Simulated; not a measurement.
# Sr3Ti2O7: a O vacancy

What does a O vacancy do to the electrons of Sr3Ti2O7 (I4/mmm host)? The defect is relaxed in a supercell and its densities are compared with the perfect crystal's.

Program: an electronic-structure code. Level of theory: DFT PBE, scalar-relativistic, plane waves, PAW. These are calculated values, not measurements.

## 1. The starting structure

Symmetry: I4/mmm, No. 139, tetragonal system. The conventional cell has a = 3.899 Å, b = 3.899 Å, c = 20.400 Å, α = 90.00°, β = 90.00°, γ = 90.00°. Around Sr (site symmetry 4/mmm) lie 12 O at 2.75 to 2.76 Å. Sr (site symmetry 4mm) has 9 O at 2.55 to 2.76 Å in its first shell of neighbours. Around Ti (site symmetry 4mm) lie 6 O at 1.94 to 1.95 Å. O (site symmetry 4/mmm) is surrounded by 2 Ti at 1.94 Å and 4 Sr at 2.76 Å. O (site symmetry 4mm) has 1 Ti at 1.94 Å and 5 Sr at 2.55 to 2.76 Å in its first shell of neighbours. O (site symmetry 2mm) has 2 Ti at 1.95 Å and 4 Sr at 2.68 to 2.75 Å in its first shell of neighbours.

Coordinates:

```cif
data_structure
_symmetry_space_group_name_H-M 'I4/mmm'
_symmetry_Int_Tables_number 139
_cell_length_a 3.8990
_cell_length_b 3.8990
_cell_length_c 20.4000
_cell_angle_alpha 90.000
_cell_angle_beta 90.000
_cell_angle_gamma 90.000
_cell_volume 310.12
loop_
_atom_site_label
_atom_site_type_symbol
_atom_site_symmetry_multiplicity
_atom_site_Wyckoff_symbol
_atom_site_fract_x
_atom_site_fract_y
_atom_site_fract_z
_atom_site_occupancy
Sr1 Sr 2 b 0.50000 0.50000 0.00000 1
Sr2 Sr 4 e 0.00000 0.00000 0.31500 1
Ti1 Ti 4 e 0.00000 0.00000 0.09500 1
O1 O 2 a 0.00000 0.00000 0.00000 1
O2 O 4 e 0.00000 0.00000 0.19000 1
O3 O 8 g 0.00000 0.50000 0.09500 1
```

The runs take a perfect supercell of 48 atoms; the defect goes to fractional position (0.000, 0.000, 0.000).

## 2. The perfect supercell

Contents of input.yaml:

```yaml
crystal:
  lattice:
    - [0.0, -7.798, 0.0]
    - [-7.798, 0.0, 0.0]
    - [1.9495, 1.9495, -10.199995]
  atoms:
    - { symbol: Sr, position: [0.75, 0.75, 0.0] }
    - { symbol: Sr, position: [0.75, 0.25, 0.0] }
    - { symbol: Sr, position: [0.25, 0.75, 0.0] }
    - { symbol: Sr, position: [0.25, 0.25, 0.0] }
    - { symbol: Sr, position: [0.8425, 0.8425, 0.37] }
    - { symbol: Sr, position: [0.8425, 0.3425, 0.37] }
    - { symbol: Sr, position: [0.3425, 0.8425, 0.37] }
    - { symbol: Sr, position: [0.3425, 0.3425, 0.37] }
    - { symbol: Sr, position: [0.6575, 0.6575, 0.63] }
    - { symbol: Sr, position: [0.6575, 0.1575, 0.63] }
    - { symbol: Sr, position: [0.1575, 0.6575, 0.63] }
    - { symbol: Sr, position: [0.1575, 0.1575, 0.63] }
    - { symbol: Ti, position: [0.9525, 0.9525, 0.81] }
    - { symbol: Ti, position: [0.9525, 0.4525, 0.81] }
    - { symbol: Ti, position: [0.4525, 0.9525, 0.81] }
    - { symbol: Ti, position: [0.4525, 0.4525, 0.81] }
    - { symbol: Ti, position: [0.5475, 0.5475, 0.19] }
    - { symbol: Ti, position: [0.5475, 0.0475, 0.19] }
    - { symbol: Ti, position: [0.0475, 0.5475, 0.19] }
    - { symbol: Ti, position: [0.0475, 0.0475, 0.19] }
    - { symbol: O, position: [0.0, 0.0, 0.0] }
    - { symbol: O, position: [0.0, 0.5, 0.0] }
    - { symbol: O, position: [0.5, 0.0, 0.0] }
    - { symbol: O, position: [0.5, 0.5, 0.0] }
    - { symbol: O, position: [0.905, 0.905, 0.62] }
    - { symbol: O, position: [0.905, 0.405, 0.62] }
    - { symbol: O, position: [0.405, 0.905, 0.62] }
    - { symbol: O, position: [0.405, 0.405, 0.62] }
    - { symbol: O, position: [0.595, 0.595, 0.38] }
    - { symbol: O, position: [0.595, 0.095, 0.38] }
    - { symbol: O, position: [0.095, 0.595, 0.38] }
    - { symbol: O, position: [0.095, 0.095, 0.38] }
    - { symbol: O, position: [0.7025, 0.9525, 0.81] }
    - { symbol: O, position: [0.7025, 0.4525, 0.81] }
    - { symbol: O, position: [0.2025, 0.9525, 0.81] }
    - { symbol: O, position: [0.2025, 0.4525, 0.81] }
    - { symbol: O, position: [0.9525, 0.7025, 0.81] }
    - { symbol: O, position: [0.9525, 0.2025, 0.81] }
    - { symbol: O, position: [0.4525, 0.7025, 0.81] }
    - { symbol: O, position: [0.4525, 0.2025, 0.81] }
    - { symbol: O, position: [0.7975, 0.5475, 0.19] }
    - { symbol: O, position: [0.7975, 0.0475, 0.19] }
    - { symbol: O, position: [0.2975, 0.5475, 0.19] }
    - { symbol: O, position: [0.2975, 0.0475, 0.19] }
    - { symbol: O, position: [0.5475, 0.7975, 0.19] }
    - { symbol: O, position: [0.5475, 0.2975, 0.19] }
    - { symbol: O, position: [0.0475, 0.7975, 0.19] }
    - { symbol: O, position: [0.0475, 0.2975, 0.19] }
basis:
  ecutwfc: 420
  fft_grid_basis: typed
kpoints:
  mp_grid: { grid: [2, 2, 1] }
hamiltonian:
  xc: pbe
  pseudopotentials: { kind: paw }
scf:
  occupations: { method: gaussian, width: 0.05 }
output:
  forces: true
  stress: false
  eigenvalues: true
  bader: false
  write_density: true
  volumetric_format: npy
```

The run is started by

```bash
> dft run input.yaml --threads 4 --pin off --max-ram 10240MiB --backend cpu --events-out ev --progress --plain --runs-dir out
```

What it wrote, cut to the lines that bear on the results:

```text
Warning: RAYON_NUM_THREADS=4 ignored (pool sized by the plan → 4); use --threads N
[...]
Pseudopotentials: kind: paw
Pseudopotential: Sr, paw, valence charge 10, recommended cutoff 420 eV (normal), Sr.paw
Pseudopotential: Ti, paw, valence charge 12, recommended cutoff 420 eV (normal), Ti.paw
Pseudopotential: O, paw, valence charge 6, recommended cutoff 420 eV (normal), O.paw
Functional definition: PBE
[...]
Crystal: 48 atoms, lattice volume = 620.249 Å³
Basis set: ecut = 420 eV, 12085 PW (Γ), exchange–correlation on 108×108×144 points (8 copies of the dense FFT grid, shifted against one another)
Bands: 240, of which v1, the nominal top of the filled ones, is band 192 counted from 1 (191 counted from 0)
[...]
SCF iter   9: F=-78494.651702 eV  HF=-78494.651702 eV  |F-HF|=6.01e-8  |Δ(HF+E_count)|=   6.21e-8  Δρ=3.52e-6  dr2=7.77e-8  ethr=2.60e-11  ⟨swp⟩=4.0  Hψ=2051  notcnv=0
[...]
SCF converged after 9 iterations
Free energy (F): -78494.651702 eV
[...]
E sigma→0 (E₀):  -78494.651702 eV
Fermi energy:    10.404175 eV
[...]
--- Forces (eV/Å), atoms counted from 1 ---
  atom   1  Sr     0.00000000    -0.00000000     0.00000000
  atom   2  Sr     0.00000000    -0.00000000    -0.00000000
  atom   3  Sr     0.00000000    -0.00000000     0.00000000
  atom   4  Sr     0.00000000    -0.00000000    -0.00000000
  atom   5  Sr     0.00287960     0.00287960     0.27882680
  atom   6  Sr     0.00287960     0.00287960     0.27882680
  atom   7  Sr     0.00287960     0.00287960     0.27882680
  atom   8  Sr     0.00287960     0.00287960     0.27882680
[...]
--- Band table (eV) ---
[...]
```

It took 13 s on 4 threads of Arm Neoverse V1, shared host; peak memory 2.1 GiB.

## 3. Relaxing the defect cell

Atoms within 3.2 Å of the site are nudged at random by about 0.03 Å, and the nearest get small starting moments, so that symmetry and spin can break.

Contents of input.yaml:

```yaml
crystal:
  lattice:
    - [0.0, -7.798, 0.0]
    - [-7.798, 0.0, 0.0]
    - [1.9495, 1.9495, -10.199995]
  atoms:
    - { symbol: Sr, position: [0.7509945145, 0.7498594237, 0.0009980343], spin: 0.5 }
    - { symbol: Sr, position: [0.7553142719, 0.2535242911, -0.0002824544], spin: 0.5 }
    - { symbol: Sr, position: [0.2464963955, 0.7539318764, 0.0030865171], spin: 0.5 }
    - { symbol: Sr, position: [0.2496182659, 0.2466605569, 0.0010271501], spin: 0.5 }
    - { symbol: Sr, position: [0.8425, 0.8425, 0.37] }
    - { symbol: Sr, position: [0.8425, 0.3425, 0.37] }
    - { symbol: Sr, position: [0.3425, 0.8425, 0.37] }
    - { symbol: Sr, position: [0.3425, 0.3425, 0.37] }
    - { symbol: Sr, position: [0.6575, 0.6575, 0.63] }
    - { symbol: Sr, position: [0.6575, 0.1575, 0.63] }
    - { symbol: Sr, position: [0.1575, 0.6575, 0.63] }
    - { symbol: Sr, position: [0.1575, 0.1575, 0.63] }
    - { symbol: Ti, position: [0.9497495057, 0.9538308752, 0.8076436954], spin: 0.5 }
    - { symbol: Ti, position: [0.9525, 0.4525, 0.81] }
    - { symbol: Ti, position: [0.4525, 0.9525, 0.81] }
    - { symbol: Ti, position: [0.4525, 0.4525, 0.81] }
    - { symbol: Ti, position: [0.5475, 0.5475, 0.19] }
    - { symbol: Ti, position: [0.5475, 0.0475, 0.19] }
    - { symbol: Ti, position: [0.0475, 0.5475, 0.19] }
    - { symbol: Ti, position: [0.0433074391, 0.0439910666, 0.1878878864], spin: 0.5 }
    - { symbol: O, position: [0.0, 0.5, 0.0] }
    - { symbol: O, position: [0.5, 0.0, 0.0] }
    - { symbol: O, position: [0.5, 0.5, 0.0] }
    - { symbol: O, position: [0.905, 0.905, 0.62] }
    - { symbol: O, position: [0.905, 0.405, 0.62] }
    - { symbol: O, position: [0.405, 0.905, 0.62] }
    - { symbol: O, position: [0.405, 0.405, 0.62] }
    - { symbol: O, position: [0.595, 0.595, 0.38] }
    - { symbol: O, position: [0.595, 0.095, 0.38] }
    - { symbol: O, position: [0.095, 0.595, 0.38] }
    - { symbol: O, position: [0.095, 0.095, 0.38] }
    - { symbol: O, position: [0.6987255138, 0.9502706749, 0.8061990588], spin: 0.5 }
    - { symbol: O, position: [0.7025, 0.4525, 0.81] }
    - { symbol: O, position: [0.2046550154, 0.9631227593, 0.8063954142], spin: 0.5 }
    - { symbol: O, position: [0.2025, 0.4525, 0.81] }
    - { symbol: O, position: [0.9497307322, 0.6956872315, 0.8092156261], spin: 0.5 }
    - { symbol: O, position: [0.9549690082, 0.1938747992, 0.8111376779], spin: 0.5 }
    - { symbol: O, position: [0.4525, 0.7025, 0.81] }
    - { symbol: O, position: [0.4525, 0.2025, 0.81] }
    - { symbol: O, position: [0.7975, 0.5475, 0.19] }
    - { symbol: O, position: [0.7956654711, 0.0558677148, 0.1947845929], spin: 0.5 }
    - { symbol: O, position: [0.2975, 0.5475, 0.19] }
    - { symbol: O, position: [0.300969577, 0.0506406565, 0.1899757015], spin: 0.5 }
    - { symbol: O, position: [0.5475, 0.7975, 0.19] }
    - { symbol: O, position: [0.5475, 0.2975, 0.19] }
    - { symbol: O, position: [0.04836785, 0.7943023492, 0.1882504423], spin: 0.5 }
    - { symbol: O, position: [0.0434204185, 0.2966978324, 0.1835490388], spin: 0.5 }
magnetization:
  spin_polarized: true
basis:
  ecutwfc: 420
  fft_grid_basis: typed
kpoints:
  mp_grid: { grid: [2, 2, 1] }
hamiltonian:
  xc: pbe
  pseudopotentials: { kind: paw }
scf:
  occupations: { method: gaussian, width: 0.05 }
output:
  forces: true
  stress: false
  eigenvalues: false
  bader: false
  write_density: false
  volumetric_format: npy
  populations: true
relax:
  adjacent_minimum: "off"
  max_steps: 30
  f_tol: 0.05
```

The run is started by

```bash
> dft run input.yaml --threads 4 --pin off --max-ram 10240MiB --backend cpu --events-out ev --progress --plain --runs-dir out
```

What it wrote:

```text
settings of this run that can trade accuracy for cost: output.eigenvalues: false. Do not mix this run's numbers with those of runs without the same settings; the input reference describes each key
Warning: RAYON_NUM_THREADS=4 ignored (pool sized by the plan → 4); use --threads N
Engine: dft, aarch64-unknown-linux-gnu
Pseudopotentials: kind: paw
Pseudopotential: Sr, paw, valence charge 10, recommended cutoff 420 eV (normal), Sr.paw
Pseudopotential: Ti, paw, valence charge 12, recommended cutoff 420 eV (normal), Ti.paw
Pseudopotential: O, paw, valence charge 6, recommended cutoff 420 eV (normal), O.paw
Functional definition: PBE
  parameter kappa = 0.804
  parameter beta = 0.06672455060314922
  exchange = pbe_x(kappa = kappa, mu = beta*pi^2/3)
  correlation = pbe_c(beta = beta)
Crystal: 47 atoms, lattice volume = 620.249 Å³
Basis set: ecut = 420 eV, 12085 PW (Γ), exchange–correlation on 108×108×144 points (8 copies of the dense FFT grid, shifted against one another)
Bands: 240, of which v1, the nominal top of the filled ones, is band 189 counted from 1 (188 counted from 0)
Symmetry: 1 space group operations
Space group: P1 (ITA 1), of the structure as read, at distance tolerance 8.5e-5 Å
Magnetic group: BNS 1.1 (UNI 1), of the structure as read, at distance tolerance 8.5e-5 Å
k-points: 4
Non-local potential: Sr, projectors of the file, l = 0: 3, l = 1: 2, l = 2: 2
Non-local potential: Ti, projectors of the file, l = 0: 3, l = 1: 2, l = 2: 3, l = 3: 1
Non-local potential: O, projectors of the file, l = 0: 2, l = 1: 2, l = 2: 1
PAW form: soft (Blöchl's): semilocal exchange-correlation on the pseudo side does not see the compensation charge
PAW one-centre angular grid: Sr, 110 points (default); XC on 64 Gauss nodes
PAW one-centre angular grid: Ti, 590 points (default); XC on 64 Gauss nodes
PAW one-centre angular grid: O, 110 points (default); XC on 64 Gauss nodes
Initial density: superposition of atomic densities (chi_scale 0.1, normalization cell, long waves kept (reshape's long-wave potential 0.66 eV rms))
Starting moments: Σ|m| = 7 μB on 14 of 47 sites
Initial wavefunctions: pseudopotential atomic-orbital guess
Functional: x = pbe(κ = 0.804, μ = 0.2195149727645171), c = pbe(β = 0.06672455060314922)
SCF iter   1: F=—  HF=-77915.538862 eV  |F-HF|=—  |Δ(HF+E_count)|=         —  Δρ=3.84e-2 (↑3.84e-2 ↓3.08e-2)  dr2=3.26e1  dr2_m=1.68e0  M=0.003 μB ∫|m|=1.394 μB  β_m=0.30  ethr=3.10e-3  ⟨swp⟩=7.9  Hψ=9703  notcnv=0  defer=89
Mixer restart at iter 1: flushing history
preconditioner: auto → Resta (q_TF=auto, 2.512 Å⁻¹)  ε∞=4.7  [insulator: Δε(μ)=0.184 eV  Ē_g=13.162 eV  σ=0.050 eV  W_gap=0.99  n_scr=162 (ndim 8)  ℏωp=25.4 eV  f_vac=0.000  D(μ)=0.22/eV (n_scr^D=0)  ε∞_Penn≈4.7]
spin=Collinear: Resta preconditioning applied to the charge; magnetization (m = ρ↑ − ρ↓) channel mixes plain (no charge-response kernel on spin).
SCF iter   2: F=—  HF=-77913.181238 eV  |F-HF|=—  |Δ(HF+E_count)|=    2.36e0  Δρ=2.22e-2 (↑2.22e-2 ↓2.20e-2)  dr2=1.16e1  dr2_m=9.07e-1  M=0.237 μB ∫|m|=1.009 μB  β_m=0.52  ethr=3.10e-3  ⟨swp⟩=2.8  Hψ=2947  notcnv=0  defer=347
preconditioner: auto → Kerker (q_TF=auto, 2.512 Å⁻¹)  [metal: Δε(μ)=0.022 eV  Ē_g=13.102 eV  σ=0.050 eV  W_gap=0.24  n_scr=162 (ndim 8)  ℏωp=25.4 eV  f_vac=0.000  D(μ)=7.21/eV (n_scr^D=30)]
spin=Collinear: Kerker preconditioning applied to the charge; magnetization (m = ρ↑ − ρ↓) channel mixes plain (no charge-response kernel on spin).
SCF iter   3: F=—  HF=-77921.751722 eV  |F-HF|=—  |Δ(HF+E_count)|=    8.57e0  Δρ=1.01e-2 (↑6.90e-3 ↓1.01e-2)  dr2=1.61e0  dr2_m=9.78e-2  M=0.778 μB ∫|m|=0.908 μB  β_m=0.70  ethr=3.08e-3  ⟨swp⟩=3.2  Hψ=2965  notcnv=0  defer=347
SCF iter   4: F=—  HF=-77923.691350 eV  |F-HF|=—  |Δ(HF+E_count)|=    1.94e0  Δρ=4.76e-3 (↑4.67e-3 ↓4.76e-3)  dr2=5.96e-1  dr2_m=5.18e-3  M=0.842 μB ∫|m|=0.893 μB  β_m=0.73  ethr=4.27e-4  ⟨swp⟩=2.9  Hψ=3461  notcnv=0  defer=354
[... 113 lines left out ...]
    - { symbol: Ti, position: [0.5484136242065885, 0.0484686936144251, 0.19356813089293123] }
    - { symbol: Ti, position: [0.048277104003041305, 0.548548025233875, 0.1935153403973649] }
    - { symbol: Ti, position: [0.052915262280388516, 0.053062613970092994, 0.21099334034480224] }
    - { symbol: O, position: [-0.00011605076819967817, 0.5003166193062487, -0.00024123093326995258] }
    - { symbol: O, position: [0.4999260402651053, -3.4624214373539806e-5, -0.00020210735074071542] }
    - { symbol: O, position: [0.4998590565294369, 0.5001032850507249, -0.00016038397516412724] }
    - { symbol: O, position: [0.9025666605530631, 0.9029479056374694, 0.6063170921361141] }
    - { symbol: O, position: [0.9026978947708284, 0.4029908473781551, 0.6121813589592322] }
    - { symbol: O, position: [0.4028798245944749, 0.9030474743721814, 0.6121478990676713] }
    - { symbol: O, position: [0.4020298176152111, 0.40241115588677123, 0.6090170716375756] }
    - { symbol: O, position: [0.5977815756048974, 0.5979955834200205, 0.39063338092410577] }
    - { symbol: O, position: [0.5966781259707672, 0.09712374418838329, 0.38738662677700775] }
    - { symbol: O, position: [0.09686012662946429, 0.5967645580047491, 0.3873890674985113] }
    - { symbol: O, position: [0.09710476324578621, 0.09786236195155898, 0.39325334975629267] }
    - { symbol: O, position: [0.7071449291142071, 0.9533752402759046, 0.8131754873984363] }
    - { symbol: O, position: [0.7015257486729651, 0.4516739449501861, 0.8066063976704374] }
    - { symbol: O, position: [0.19932995875496506, 0.9536289292626545, 0.8134956826209733] }
    - { symbol: O, position: [0.20153727089376178, 0.4517792545201368, 0.8066898494065357] }
    - { symbol: O, position: [0.9530624622743527, 0.7074130978051243, 0.8130605704648974] }
    - { symbol: O, position: [0.9532792794851557, 0.1996250004771299, 0.8136349766965496] }
    - { symbol: O, position: [0.45145308862302386, 0.7017565059521602, 0.8066383634966277] }
    - { symbol: O, position: [0.451593151011539, 0.20173037982476913, 0.8067539360963208] }
    - { symbol: O, position: [0.7981674010336026, 0.5482415317417261, 0.19283157115436694] }
    - { symbol: O, position: [0.8003391241218045, 0.04642809084765946, 0.18607556324346555] }
    - { symbol: O, position: [0.298167511910033, 0.5483143098844658, 0.1929959523627436] }
    - { symbol: O, position: [0.2924488492709893, 0.04665655879721941, 0.18632453055469392] }
    - { symbol: O, position: [0.548071986943115, 0.7983603018974724, 0.19294007235752092] }
    - { symbol: O, position: [0.5482429464410975, 0.2982929722731007, 0.19291583101801996] }
    - { symbol: O, position: [0.04647842351108005, 0.800544252805695, 0.18631388413310415] }
    - { symbol: O, position: [0.04643159403317072, 0.2925883580257822, 0.1860691820948991] }
--- Löwdin populations: 47 sites ---
  site symbol       q [e]    m [muB]
     0     Sr      8.2928    -0.0260
     1     Sr      8.2901    -0.0236
     2     Sr      8.2903    -0.0238
     3     Sr      8.2927    -0.0258
     4     Sr      8.2910    -0.0016
     5     Sr      8.2929    -0.0017
     6     Sr      8.2929    -0.0017
     7     Sr      8.2926    -0.0014
     8     Sr      8.2926    -0.0014
     9     Sr      8.2929    -0.0017
    10     Sr      8.2929    -0.0017
    11     Sr      8.2910    -0.0016
    12     Ti     10.9670    -0.1957
    13     Ti     10.8519    -0.0275
    14     Ti     10.8520    -0.0276
    15     Ti     10.8655    -0.0182
    16     Ti     10.8655    -0.0182
    17     Ti     10.8520    -0.0274
    18     Ti     10.8519    -0.0275
    19     Ti     10.9667    -0.1950
    20      O      6.9001    -0.0049
    21      O      6.9006    -0.0049
    22      O      6.9234    -0.0018
    23      O      6.9969    -0.0366
    24      O      7.0864    -0.0037
    25      O      7.0864    -0.0037
    26      O      7.1018    -0.0010
    27      O      7.1032    -0.0009
    28      O      7.0860    -0.0037
    29      O      7.0864    -0.0037
    30      O      6.9964    -0.0365
    31      O      6.8905    -0.0022
    32      O      6.8945     0.0010
    33      O      6.8928    -0.0026
    34      O      6.8962     0.0010
    35      O      6.8908    -0.0022
    36      O      6.8924    -0.0026
    37      O      6.8945     0.0010
    38      O      6.8963     0.0010
    39      O      6.8964     0.0010
    40      O      6.8924    -0.0026
    41      O      6.8945     0.0010
    42      O      6.8908    -0.0022
    43      O      6.8962     0.0010
    44      O      6.8947     0.0010
    45      O      6.8923    -0.0025
    46      O      6.8909    -0.0023
  spilling = 0.010208 (of n_electrons = 378.000000)
settings of this run that can trade accuracy for cost: output.eigenvalues: false. Do not mix this run's numbers with those of runs without the same settings; the input reference describes each key
```

It took 5.7 min on 4 threads of Arm Neoverse V1, shared host; peak memory 3 GiB.

```csv
step,energy from step 1 (eV),largest force component (eV/Å)
1,0.000,3.020
2,-1.278,1.288
3,-1.336,2.222
4,-1.643,0.478
5,-1.656,0.392
6,-1.679,0.104
7,-1.695,0.030
```

(Part 1 of 3 ends here.)
